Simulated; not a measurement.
**C3H11BN2O: a spread of methods and bases**

Aim: run C3H11BN2O under a spread of inputs, and see what each costs and gives.

Method: the settings change from run to run; program: unnamed code, Gaussian basis.

**1. The relaxed structure**

An earlier PBE0-D4 in a triple-zeta def2 set relaxation fixed the geometry.

SMILES `CC(C)OB(N)N`, 18 atoms, charge 0, spin multiplicity 1.

Atoms are counted from 1 here; the program's logs count them from 0.

Bond lengths: C1–C2 1.514 Å, C1–H8 1.093 Å, C1–H9 1.091 Å, C1–H10 1.092 Å, C2–C3 1.518 Å, C2–O4 1.411 Å, C2–H11 1.101 Å, C3–H12 1.093 Å, C3–H13 1.092 Å, C3–H14 1.093 Å, O4–B5 1.380 Å, B5–N6 1.422 Å, B5–N7 1.417 Å, N6–H15 1.002 Å, N6–H16 1.003 Å, N7–H17 1.003 Å, N7–H18 1.002 Å. Angles: C2–C1–H8 110.0°, C2–C1–H9 110.5°, C2–C1–H10 110.8°, H8–C1–H9 108.3°, H8–C1–H10 108.5°, H9–C1–H10 108.7°, C1–C2–C3 112.0°, C1–C2–O4 107.7°, C1–C2–H11 108.0°, C3–C2–O4 110.4°, C3–C2–H11 109.2°, O4–C2–H11 109.6°, C2–C3–H12 110.9°, C2–C3–H13 111.0°, C2–C3–H14 109.8°, H12–C3–H13 108.5°, H12–C3–H14 108.4°, H13–C3–H14 108.1° and more.

**2. B97M-V/aug-cc-pVTZ**

This run has charge +1, multiplicity 2.

in.yaml

```yaml
crystal:
  periodic: [false, false, false]
  atoms:
    - {symbol: C, position_ang: [1.767703, -1.261843, -0.722111]}
    - {symbol: C, position_ang: [0.860589, -0.111474, -0.340270]}
    - {symbol: C, position_ang: [0.644762, 0.850600, -1.494458]}
    - {symbol: O, position_ang: [-0.370229, -0.658507, 0.081743]}
    - {symbol: B, position_ang: [-1.228915, -0.005430, 0.941668]}
    - {symbol: N, position_ang: [-0.929513, 1.262852, 1.509759]}
    - {symbol: N, position_ang: [-2.442113, -0.678490, 1.232111]}
    - {symbol: H, position_ang: [1.324866, -1.829927, -1.543914]}
    - {symbol: H, position_ang: [1.906438, -1.936441, 0.124430]}
    - {symbol: H, position_ang: [2.746119, -0.895262, -1.040936]}
    - {symbol: H, position_ang: [1.330257, 0.427585, 0.496359]}
    - {symbol: H, position_ang: [1.591670, 1.290357, -1.817635]}
    - {symbol: H, position_ang: [-0.032363, 1.658388, -1.209414]}
    - {symbol: H, position_ang: [0.203140, 0.319951, -2.341685]}
    - {symbol: H, position_ang: [-0.073758, 1.757480, 1.345640]}
    - {symbol: H, position_ang: [-1.529973, 1.713265, 2.174505]}
    - {symbol: H, position_ang: [-2.646711, -1.571245, 0.823534]}
    - {symbol: H, position_ang: [-3.159568, -0.320560, 1.832472]}
basis:
  gaussian: {orbitals: aug-cc-pVTZ}
total_charge: 1
magnetization: {spin_polarized: true, initial_magnetization: 1}
hamiltonian: {xc: {name: B97M-V}}
output: {forces: true}
```

Command:

```
> dft run in.yaml --threads 2 --pin off --events-out ev --progress --plain --max-ram 32768MiB --backend cuda --devices 0, --max-vram 18GiB
```

Standard output:

```text
Functional definition: B97M-V
  name "B97M-V"
  cite "Mardirossian & Head-Gordon, J. Chem. Phys. 142, 074111 (2015) doi:10.1063/1.4907719"
  cite "Becke, J. Chem. Phys. 107, 8554 (1997) doi:10.1063/1.475007"
  cite "Vydrov & Van Voorhis, J. Chem. Phys. 133, 244103 (2010) doi:10.1063/1.3521275"
  # Of w^i u^j: cxij and so on, Table III.
  parameter cx00 = 1.000
  parameter cx01 = 1.308
  parameter cx02 = 1.901
  parameter cx10 = 0.416
  parameter cx11 = 3.070
  parameter css00 = 1.000
  parameter css02 = -1.855
  parameter css10 = -5.668
  parameter css32 = -20.497
  parameter css42 = -20.364
  parameter cos00 = 1.000
  parameter cos01 = 1.573
  parameter cos03 = -6.298
  parameter cos10 = 2.535
  parameter cos32 = -6.427
  parameter b = 6.0
  parameter c = 0.01
  gx(w, u) = cx00 + cx01*u + cx02*u^2 + (cx10 + cx11*u)*w
  gss(w, u) = css00 + css02*u^2 + css10*w + (css32*w^3 + css42*w^4)*u^2
  gos(w, u) = cos00 + cos01*u + cos03*u^3 + cos10*w + cos32*w^3*u^2
  exchange = spin_sum(e_x_unif_s*gx(b97_w, b97_u_x))
  correlation = spin_sum(e_c_pw_mod_same_spin*gss(b97_w, b97_u_same))
      + integral(e_c_pw_mod_opposite_spin*gos(b97_w_opposite, b97_u_opposite)) + vv10(b, c)
2159 factors; their error is unknown
mean field evaluation 1: about -8964.2373 eV, gradient 8.1e1 eV
mean field evaluation 2: about -8871.8545 eV, gradient 1.5e2 eV
mean field evaluation 4: about -8988.9095 eV, gradient 2.6e1 eV
mean field evaluation 8: about -8990.6956 eV, gradient 1.3e1 eV
mean field evaluation 16: about -8991.8186 eV, gradient 1.1e-1 eV
mean field evaluation 32: about -8991.7529 eV, gradient 7.0e-5 eV
mean field evaluation 64: about -8991.7002 eV, gradient 2.1e0 eV
mean field -8991.75286671 eV, -330.4408230227 hartree, gradient 1.5e-5 eV, S^2 0.757815; 6 other end points of the search recorded, 0 dependent functions left out
the calculation of the forces begins
reference -8991.75295982 eV, -330.4408264443 hartree; 28, 27 occupied and 547, 548 virtual orbitals, 2159 factors
Total energy: -8991.75295982 eV, -330.4408264443 hartree
Atom 0 at     1.767703    -1.261843    -0.722111 Å, force    -0.047848    -0.031910     0.046240 eV/Å
Atom 1 at     0.860589    -0.111474    -0.340270 Å, force     1.030628    -0.596925    -0.192845 eV/Å
Atom 2 at     0.644762     0.850600    -1.494458 Å, force    -0.339188     0.451331    -0.266955 eV/Å
Atom 3 at    -0.370229    -0.658507     0.081743 Å, force    -1.057197     0.001164     0.486685 eV/Å
Atom 4 at    -1.228915    -0.005430     0.941668 Å, force     1.698429     0.423656    -0.779241 eV/Å
Atom 5 at    -0.929513     1.262852     1.509759 Å, force    -0.575200    -0.296293     0.227560 eV/Å
Atom 6 at    -2.442113    -0.678490     1.232111 Å, force    -0.077619     0.016199     0.056097 eV/Å
Atom 7 at     1.324866    -1.829927    -1.543914 Å, force     0.122639     0.100365     0.154143 eV/Å
Atom 8 at     1.906438    -1.936441     0.124430 Å, force    -0.022644     0.122139    -0.190161 eV/Å
Atom 9 at     2.746119    -0.895262    -1.040936 Å, force    -0.291513    -0.049683     0.076917 eV/Å
Atom 10 at     1.330257     0.427585     0.496359 Å, force    -0.189822     0.075050     0.003351 eV/Å
Atom 11 at     1.591670     1.290357    -1.817635 Å, force    -0.214638    -0.164554     0.244962 eV/Å
Atom 12 at    -0.032363     1.658388    -1.209414 Å, force     0.138389    -0.058188    -0.165849 eV/Å
Atom 13 at     0.203140     0.319951    -2.341685 Å, force     0.080797     0.051728     0.260231 eV/Å
Atom 14 at    -0.073758     1.757480     1.345640 Å, force    -0.018035     0.055256    -0.043683 eV/Å
Atom 15 at    -1.529973     1.713265     2.174505 Å, force     0.056671     0.128033     0.037180 eV/Å
Atom 16 at    -2.646711    -1.571245     0.823534 Å, force    -0.078037    -0.251074    -0.100545 eV/Å
Atom 17 at    -3.159568    -0.320560     1.832472 Å, force    -0.215812     0.023706     0.145913 eV/Å
Dipole moment:    -0.889091     0.249577     0.720400 e Å
```

Wall time 21 s (1 × H100 (card shared with other runs) with 2 threads of AMD EPYC 7R13, shared host); peak host memory 1.5 GiB.

Largest force 1.916 eV/Å, ⟨S²⟩ 0.758.

**3. SPW92/def2-TZVPP**

Set apart from the defaults: density fitting with cc-pVTZ-jkfit, a grid of angular degree 47.

in.yaml: that of step 2 with these lines changed.

```diff
@@ -22,6 +22,3 @@
 basis:
-  gaussian: {orbitals: aug-cc-pVTZ}
-total_charge: 1
-magnetization: {spin_polarized: true, initial_magnetization: 1}
-hamiltonian: {xc: {name: B97M-V}}
-output: {forces: true}
+  gaussian: {orbitals: def2-TZVPP, fitting: {mean_field: cc-pVTZ-jkfit}, final_grid: {core_spheres: 20, valence_spheres: 16, degree: 47}}
+hamiltonian: {xc: {name: SPW92}}
```

The command is unchanged.

Standard output:

```text
Functional definition: SPW92
  name "SPW92"
  cite "Dirac, Proc. Camb. Phil. Soc. 26, 376 (1930) doi:10.1017/S0305004100016108"
  cite "Slater, Phys. Rev. 81, 385 (1951) doi:10.1103/PhysRev.81.385"
  cite "Perdew & Wang, Phys. Rev. B 45, 13244 (1992) doi:10.1103/PhysRevB.45.13244"
  exchange = slater_x
  correlation = pw_c
883 factors; integrals over basis functions are off by at most 6.7e-1 eV
mean field evaluation 1: about -8892.8794 eV, gradient 1.2e2 eV
mean field evaluation 2: about -8829.1577 eV, gradient 2.0e2 eV
mean field evaluation 4: about -8922.7920 eV, gradient 2.4e1 eV
mean field evaluation 8: about -8923.8470 eV, gradient 3.9e-1 eV
mean field evaluation 16: about -8923.8474 eV, gradient 8.4e-5 eV
mean field -8923.84735076 eV, -327.9453413395 hartree, gradient 8.4e-5 eV, S^2 0.000000; 0 other end points of the search recorded, 0 dependent functions left out
reference -8923.84739800 eV, -327.9453430754 hartree; 28, 28 occupied and 343, 343 virtual orbitals, 883 factors
Total energy: -8923.84739800 eV, -327.9453430754 hartree
```

Wall time 10 s (1 × H100 (card shared with other runs) with 2 threads of AMD EPYC 7R13, shared host); peak host memory 0.82 GiB.

**4. r2SCANh/def2-TZVP**

Set apart from the defaults: atoms shaken by 0.15 Å, a grid of angular degree 11, D3(BJ) with three-body dispersion, the search for lower states set to full.

in.yaml

```yaml
crystal:
  periodic: [false, false, false]
  atoms:
    - {symbol: C, position_ang: [2.031284, -1.483826, -0.564787]}
    - {symbol: C, position_ang: [1.033841, -0.074353, -0.639748]}
    - {symbol: C, position_ang: [0.868134, 1.035626, -1.668825]}
    - {symbol: O, position_ang: [-0.432256, -0.447170, -0.026683]}
    - {symbol: B, position_ang: [-1.261085, -0.211854, 0.627278]}
    - {symbol: N, position_ang: [-0.865152, 1.170136, 1.654882]}
    - {symbol: N, position_ang: [-2.802652, -0.835306, 1.220759]}
    - {symbol: H, position_ang: [1.160439, -2.061915, -1.297810]}
    - {symbol: H, position_ang: [1.722207, -1.761718, -0.042744]}
    - {symbol: H, position_ang: [2.669644, -0.928700, -1.122867]}
    - {symbol: H, position_ang: [1.237326, 0.534294, 0.696126]}
    - {symbol: H, position_ang: [1.465932, 1.664860, -2.016440]}
    - {symbol: H, position_ang: [-0.092201, 1.606051, -1.150568]}
    - {symbol: H, position_ang: [0.289743, 0.277540, -2.163744]}
    - {symbol: H, position_ang: [-0.055898, 1.785511, 1.373226]}
    - {symbol: H, position_ang: [-1.591271, 1.837744, 2.252614]}
    - {symbol: H, position_ang: [-2.858221, -1.489783, 0.964071]}
    - {symbol: H, position_ang: [-3.325646, -0.340524, 1.842164]}
basis:
  gaussian: {orbitals: def2-TZVP, final_grid: {core_spheres: 5, valence_spheres: 4, degree: 11}}
hamiltonian: {xc: {name: r2SCANh}, dispersion: d3bjatm}
scf: {lower_state_search: full}
output: {forces: true}
```

Launched as before.

Standard output:

```text
Functional definition: r2SCANh
  name "r2SCANh"
  cite "Bursch, Neugebauer, Ehlert & Grimme, J. Chem. Phys. 156, 134105 (2022) doi:10.1063/5.0086040"
  cite "Furness, Kaplan, Ning, Perdew & Sun, J. Phys. Chem. Lett. 11, 8208 (2020) doi:10.1021/acs.jpclett.0c02405"
  cite "Furness, Kaplan, Ning, Perdew & Sun, J. Phys. Chem. Lett. 11, 9248 (2020) doi:10.1021/acs.jpclett.0c03077"
  parent r2scan
  parameter a = 0.1
  parameter k0 = 0.174
  parameter k1 = 0.065
  parameter a1 = 4.9479
  exchange = (1 - a)*r2scan_x(k0 = k0, k1 = k1, a1 = a1) + a*exact_x
  correlation = r2scan_c
1654 factors; their error is unknown
mean field evaluation 1: about -8942.7691 eV, gradient 1.2e2 eV
mean field evaluation 2: about -8858.2358 eV, gradient 1.9e2 eV
mean field evaluation 4: about -8970.0581 eV, gradient 1.7e1 eV
mean field evaluation 8: about -8970.7677 eV, gradient 4.0e-1 eV
mean field evaluation 16: about -8970.7966 eV, gradient 5.4e-3 eV
mean field evaluation 32: about -8910.9317 eV, gradient 1.3e2 eV
mean field evaluation 64: about -8933.6118 eV, gradient 3.9e1 eV
mean field -8970.79657327 eV, -329.6706934433 hartree, gradient 2.9e-5 eV, S^2 0.000000; 1 other end points of the search recorded, 0 dependent functions left out
the calculation of the forces begins
reference -8970.79658113 eV, -329.6706937322 hartree; 28, 28 occupied and 255, 255 virtual orbitals, 1654 factors
Total energy: -8970.91514569 eV, -329.6750508995 hartree
Atom 0 at     2.031284    -1.483826    -0.564787 Å, force    15.436375    25.005783   -49.278462 eV/Å
Atom 1 at     1.033841    -0.074353    -0.639748 Å, force     1.193109     1.784045     9.415259 eV/Å
Atom 2 at     0.868134     1.035626    -1.668825 Å, force   -10.245657    -6.349351     5.905332 eV/Å
Atom 3 at    -0.432256    -0.447170    -0.026683 Å, force    18.406338    -7.038948   -17.196048 eV/Å
Atom 4 at    -1.261085    -0.211854     0.627278 Å, force   -19.534216     8.668137    18.980064 eV/Å
Atom 5 at    -0.865152     1.170136     1.654882 Å, force    -2.061578     1.135693     0.446768 eV/Å
Atom 6 at    -2.802652    -0.835306     1.220759 Å, force    10.204890    37.304886     9.769568 eV/Å
Atom 7 at     1.160439    -2.061915    -1.297810 Å, force     3.072345     0.884810     0.499967 eV/Å
Atom 8 at     1.722207    -1.761718    -0.042744 Å, force   -23.492312   -23.951214    47.804303 eV/Å
Atom 9 at     2.669644    -0.928700    -1.122867 Å, force     3.512308    -0.150136    -0.600364 eV/Å
Atom 10 at     1.237326     0.534294     0.696126 Å, force     0.349017    -1.647506    -3.911241 eV/Å
Atom 11 at     1.465932     1.664860    -2.016440 Å, force     5.760687     4.481956    -3.120051 eV/Å
Atom 12 at    -0.092201     1.606051    -1.150568 Å, force     2.665097    -0.887772    -1.155803 eV/Å
Atom 13 at     0.289743     0.277540    -2.163744 Å, force    -0.275377     0.829914    -3.089396 eV/Å
Atom 14 at    -0.055898     1.785511     1.373226 Å, force    -1.543220    -0.919870     0.183837 eV/Å
Atom 15 at    -1.591271     1.837744     2.252614 Å, force     2.436153    -2.558370    -2.356289 eV/Å
Atom 16 at    -2.858221    -1.489783     0.964071 Å, force    -4.645638   -37.537491   -13.856546 eV/Å
Atom 17 at    -3.325646    -0.340524     1.842164 Å, force    -1.238320     0.945436     1.559102 eV/Å
Dipole moment:     0.658683     0.055332    -0.714245 e Å
```

Wall time 12 s (1 × H100 (card shared with other runs) with 2 threads of AMD EPYC 7R13, shared host); peak host memory 0.9 GiB.

Largest force 58.402 eV/Å, dipole 4.67 D.

**5. B3LYP/6-31G***

This run has unrestricted orbitals, a point charge of 1.00 e beside it.

in.yaml

```yaml
crystal:
  periodic: [false, false, false]
  atoms:
    - {symbol: C, position_ang: [1.767703, -1.261843, -0.722111]}
    - {symbol: C, position_ang: [0.860589, -0.111474, -0.340270]}
    - {symbol: C, position_ang: [0.644762, 0.850600, -1.494458]}
    - {symbol: O, position_ang: [-0.370229, -0.658507, 0.081743]}
    - {symbol: B, position_ang: [-1.228915, -0.005430, 0.941668]}
    - {symbol: N, position_ang: [-0.929513, 1.262852, 1.509759]}
    - {symbol: N, position_ang: [-2.442113, -0.678490, 1.232111]}
    - {symbol: H, position_ang: [1.324866, -1.829927, -1.543914]}
    - {symbol: H, position_ang: [1.906438, -1.936441, 0.124430]}
    - {symbol: H, position_ang: [2.746119, -0.895262, -1.040936]}
    - {symbol: H, position_ang: [1.330257, 0.427585, 0.496359]}
    - {symbol: H, position_ang: [1.591670, 1.290357, -1.817635]}
    - {symbol: H, position_ang: [-0.032363, 1.658388, -1.209414]}
    - {symbol: H, position_ang: [0.203140, 0.319951, -2.341685]}
    - {symbol: H, position_ang: [-0.073758, 1.757480, 1.345640]}
    - {symbol: H, position_ang: [-1.529973, 1.713265, 2.174505]}
    - {symbol: H, position_ang: [-2.646711, -1.571245, 0.823534]}
    - {symbol: H, position_ang: [-3.159568, -0.320560, 1.832472]}
basis:
  gaussian: {orbitals: "6-31G*", point_charges: [{charge: 1.00, position_ang: [6.202, 0.550, -0.172]}]}
magnetization: {spin_polarized: true, initial_magnetization: 0}
hamiltonian: {xc: {name: B3LYP}}
output: {forces: true}
```

Command:

```
> dft run in.yaml --threads 2 --pin off --events-out ev --progress --plain --max-ram 32768MiB --backend cpu
```

Standard output:

```text
Functional definition: B3LYP
  name "B3LYP"
  cite "Stephens, Devlin, Chabalowski & Frisch, J. Phys. Chem. 98, 11623 (1994) doi:10.1021/j100096a001"
  cite "Becke, Phys. Rev. A 38, 3098 (1988) doi:10.1103/PhysRevA.38.3098"
  cite "Lee, Yang & Parr, Phys. Rev. B 37, 785 (1988) doi:10.1103/PhysRevB.37.785"
  cite "Vosko, Wilk & Nusair, Can. J. Phys. 58, 1200 (1980) doi:10.1139/p80-159"
  parameter a0 = 0.2
  parameter ax = 0.72
  parameter ac = 0.81
  exchange = (1 - a0 - ax)*slater_x + ax*b88_x + a0*exact_x
  correlation = (1 - ac)*vwn_rpa_c + ac*lyp_c
1324 factors; integrals over basis functions are off by at most 7.3e-4 eV
mean field evaluation 1: about -8981.5680 eV, gradient 6.2e1 eV
mean field evaluation 2: about -8973.2267 eV, gradient 7.5e1 eV
mean field evaluation 4: about -8997.0572 eV, gradient 3.0e0 eV
mean field evaluation 8: about -8997.4671 eV, gradient 2.0e-1 eV
mean field evaluation 16: about -8997.4672 eV, gradient 6.1e-5 eV
mean field -8997.46724029 eV, -330.6508223782 hartree, gradient 3.3e-5 eV, S^2 0.000000; 0 other end points of the search recorded, 0 dependent functions left out
the calculation of the forces begins
reference -8997.46749028 eV, -330.6508315654 hartree; 28, 28 occupied and 99, 99 virtual orbitals, 1324 factors
Total energy: -8997.46749028 eV, -330.6508315654 hartree
Atom 0 at     1.767703    -1.261843    -0.722111 Å, force     0.002942    -0.297641     0.020473 eV/Å
Atom 1 at     0.860589    -0.111474    -0.340270 Å, force    -0.208825     0.104713     0.221250 eV/Å
Atom 2 at     0.644762     0.850600    -1.494458 Å, force    -0.070274     0.142947    -0.165748 eV/Å
Atom 3 at    -0.370229    -0.658507     0.081743 Å, force     0.377882    -0.299193    -0.298459 eV/Å
Atom 4 at    -1.228915    -0.005430     0.941668 Å, force    -0.459850     0.011776     0.255360 eV/Å
Atom 5 at    -0.929513     1.262852     1.509759 Å, force     0.116357    -0.001351    -0.053959 eV/Å
Atom 6 at    -2.442113    -0.678490     1.232111 Å, force     0.213048     0.061766    -0.049193 eV/Å
Atom 7 at     1.324866    -1.829927    -1.543914 Å, force     0.031077    -0.066815    -0.064080 eV/Å
Atom 8 at     1.906438    -1.936441     0.124430 Å, force     0.006301    -0.113748     0.079197 eV/Å
Atom 9 at     2.746119    -0.895262    -1.040936 Å, force     0.228601     0.063188    -0.128226 eV/Å
Atom 10 at     1.330257     0.427585     0.496359 Å, force     0.066840     0.094891     0.124627 eV/Å
Atom 11 at     1.591670     1.290357    -1.817635 Å, force     0.131209     0.109191    -0.103562 eV/Å
Atom 12 at    -0.032363     1.658388    -1.209414 Å, force    -0.041407     0.060193     0.016176 eV/Å
Atom 13 at     0.203140     0.319951    -2.341685 Å, force    -0.038187    -0.012462    -0.082920 eV/Å
Atom 14 at    -0.073758     1.757480     1.345640 Å, force     0.151704     0.180337    -0.001524 eV/Å
Atom 15 at    -1.529973     1.713265     2.174505 Å, force    -0.163900     0.135156     0.172911 eV/Å
Atom 16 at    -2.646711    -1.571245     0.823534 Å, force    -0.094196    -0.225319    -0.090969 eV/Å
Atom 17 at    -3.159568    -0.320560     1.832472 Å, force    -0.221047     0.076845     0.155262 eV/Å
Dipole moment:    -0.289672     0.216697     0.198482 e Å
```

It took 5.5 s on 2 threads of AMD EPYC 7R13, shared host; peak memory 0.5 GiB.

Largest force 0.567 eV/Å, dipole 1.98 D, ⟨S²⟩ 0.000.

**6. B97/6-31G**

Set apart from the defaults: charge +1, multiplicity 2, atoms shaken by 0.15 Å, finite nuclei.

in.yaml

```yaml
crystal:
  periodic: [false, false, false]
  atoms:
    - {symbol: C, position_ang: [1.765005, -1.509687, -0.309737]}
    - {symbol: C, position_ang: [0.838437, 0.000444, -0.230519]}
    - {symbol: C, position_ang: [0.699032, 0.626239, -1.510780]}
    - {symbol: O, position_ang: [-0.343083, -0.812259, 0.270293]}
    - {symbol: B, position_ang: [-1.460507, -0.026644, 1.050575]}
    - {symbol: N, position_ang: [-0.993734, 1.170830, 1.411077]}
    - {symbol: N, position_ang: [-2.711581, -0.708691, 1.126613]}
    - {symbol: H, position_ang: [1.160580, -1.477111, -1.475602]}
    - {symbol: H, position_ang: [1.975774, -1.899236, 0.328540]}
    - {symbol: H, position_ang: [2.558317, -1.024381, -0.983343]}
    - {symbol: H, position_ang: [1.369791, 0.260336, 0.661770]}
    - {symbol: H, position_ang: [1.653697, 1.281569, -1.893003]}
    - {symbol: H, position_ang: [-0.064674, 1.547305, -1.443633]}
    - {symbol: H, position_ang: [0.051216, 0.005643, -2.390507]}
    - {symbol: H, position_ang: [-0.017667, 1.530325, 1.478506]}
    - {symbol: H, position_ang: [-1.505412, 2.006687, 2.055928]}
    - {symbol: H, position_ang: [-2.930780, -1.393282, 0.832740]}
    - {symbol: H, position_ang: [-3.032972, -0.204534, 1.716920]}
basis:
  gaussian: {orbitals: 6-31G, nuclear_model: gaussian}
total_charge: 1
magnetization: {spin_polarized: true, initial_magnetization: 1}
hamiltonian: {xc: {name: B97}}
```

Same command.

Standard output:

```text
Functional definition: B97
  name "B97"
  cite "Becke, J. Chem. Phys. 107, 8554 (1997) doi:10.1063/1.475007"
  parameter cx = 0.1943
  parameter cx0 = 0.8094
  parameter cx1 = 0.5073
  parameter cx2 = 0.7481
  parameter css0 = 0.1737
  parameter css1 = 2.3487
  parameter css2 = -2.4868
  parameter cos0 = 0.9454
  parameter cos1 = 0.7471
  parameter cos2 = -4.5961
  exchange = spin_sum(e_x_unif_s*poly(b97_u_x, cx0, cx1, cx2)) + cx*exact_x
  correlation = spin_sum(e_c_pw_same_spin*poly(b97_u_same, css0, css1, css2))
      + integral(e_c_pw_opposite_spin*poly(b97_u_opposite, cos0, cos1, cos2))
1198 factors; integrals over basis functions are off by at most 1.9e-4 eV
mean field evaluation 1: about -8947.3204 eV, gradient 7.3e1 eV
mean field evaluation 2: about -8904.5957 eV, gradient 1.2e2 eV
mean field evaluation 4: about -8969.8723 eV, gradient 1.1e1 eV
mean field evaluation 8: about -8970.4406 eV, gradient 1.2e0 eV
mean field evaluation 16: about -8970.7920 eV, gradient 2.0e-1 eV
mean field evaluation 32: about -8970.7929 eV, gradient 1.3e-4 eV
mean field evaluation 64: about -8969.8687 eV, gradient 5.3e0 eV
mean field -8970.79292274 eV, -329.6705592888 hartree, gradient 1.6e-5 eV, S^2 0.753520; 7 other end points of the search recorded, 0 dependent functions left out
reference -8970.79294244 eV, -329.6705600130 hartree; 28, 27 occupied and 57, 58 virtual orbitals, 1198 factors
Total energy: -8970.79294244 eV, -329.6705600130 hartree
```

Run time: 23 s. Hardware: 2 threads of AMD EPYC 7R13, shared host; peak memory 0.46 GiB.

⟨S²⟩ 0.754.

(Part 1 of 2 ends here.)
